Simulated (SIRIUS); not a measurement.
Write the native input for SIRIUS 7.10.0 that does the following.

```
Task                                        : single point
Functional                                  : PBE
Potentials or basis                         : PseudoDojo 0.4.1 PBE standard (scalar relativistic)
Cutoff                                      : 1152 eV
Density cutoff                              : 4606 eV
k mesh                                      : 9 × 8 × 5
Occupations                                 : fermi-dirac, width 0.05 eV
Spin                                        : no spin polarisation
Libxc names                                 : ["XC_GGA_X_PBE", "XC_GGA_C_PBE"]
Energy tol                                  : 1e-08 Ha
Density tol                                 : 1e-06
Mixer                                       : anderson
Mixing beta                                 : 0.7
Max scf                                     : 100
Radial cutoff for the potentials' integrals : 6.5 bohr
```

TiO:

```
CELL_PARAMETERS angstrom
-3.03100 0.00000 0.00000
0.00000 0.00000 -3.23770
0.00000 -5.24984 0.00000
ATOMIC_POSITIONS crystal
Ti 0.98813 0.00296 0.33247
Ti 0.48813 0.00296 0.83247
O 0.53560 0.49111 0.50259
O 0.98813 0.50296 0.99914
```

The cell isn't the ideal one: atom 3 moved 0.15 Å.

One way to write it, as run:

sirius.json

```json
{
  "control": {
    "processing_unit": "cpu",
    "verbosity": 2,
    "num_bands_to_print": 27,
    "print_forces": true,
    "print_stress": true
  },
  "parameters": {
    "electronic_structure_method": "pseudopotential",
    "xc_functionals": ["XC_GGA_X_PBE", "XC_GGA_C_PBE"],
    "gk_cutoff": 9.2,
    "pw_cutoff": 18.4,
    "ngridk": [9, 8, 5],
    "shiftk": [0, 0, 0],
    "smearing": "fermi_dirac",
    "smearing_width": 0.0018374661,
    "num_bands": 27,
    "num_mag_dims": 0,
    "num_dft_iter": 100,
    "energy_tol": 1e-08,
    "density_tol": 1e-06
  },
  "iterative_solver": {
    "type": "davidson",
    "min_tolerance": 1e-09,
    "tolerance_scale": [0.1, 0.25]
  },
  "mixer": {
    "type": "anderson",
    "beta": 0.7,
    "max_history": 8
  },
  "settings": {
    "tol_ne": 1e-10,
    "pseudo_grid_cutoff": 6.5
  },
  "unit_cell": {
    "lattice_vectors": [
      [-5.727757427097, 0.0, 0.0],
      [0.0, 0.0, -6.118366273701],
      [0.0, -9.920766884578, 0.0]
    ],
    "atom_coordinate_units": "lattice",
    "atom_types": ["Ti", "O"],
    "atom_files": {
      "Ti": "Ti.json",
      "O": "O.json"
    },
    "atoms": {
      "Ti": [
        [0.98813382, 0.00296378, 0.33246901],
        [0.48813382, 0.00296378, 0.83246901]
      ],
      "O": [
        [0.53559854, 0.49110865, 0.50259298],
        [0.98813382, 0.50296378, 0.99913567]
      ]
    }
  }
}
```

Potentials or basis: PseudoDojo 0.4.1 PBE standard (scalar relativistic).

Run with:

```sh
$ upf_to_json Ti.upf
$ upf_to_json O.upf
$ OMP_NUM_THREADS=1 sirius.scf --input=sirius.json --output=out.json --task=0
```

It gave:

```
Pressure               : -34.7 GPa
Largest force          : 0.354 eV/Å
Band gap on the k mesh : 0.15 eV
```

Caveat: the pressure on the cell as given is tens of GPa; an odd mesh through Γ misses points on the zone boundary, where band edges often lie.

Wall time 23 min on 1 thread of Arm Neoverse N1 (shared host), peak memory 2 GiB.
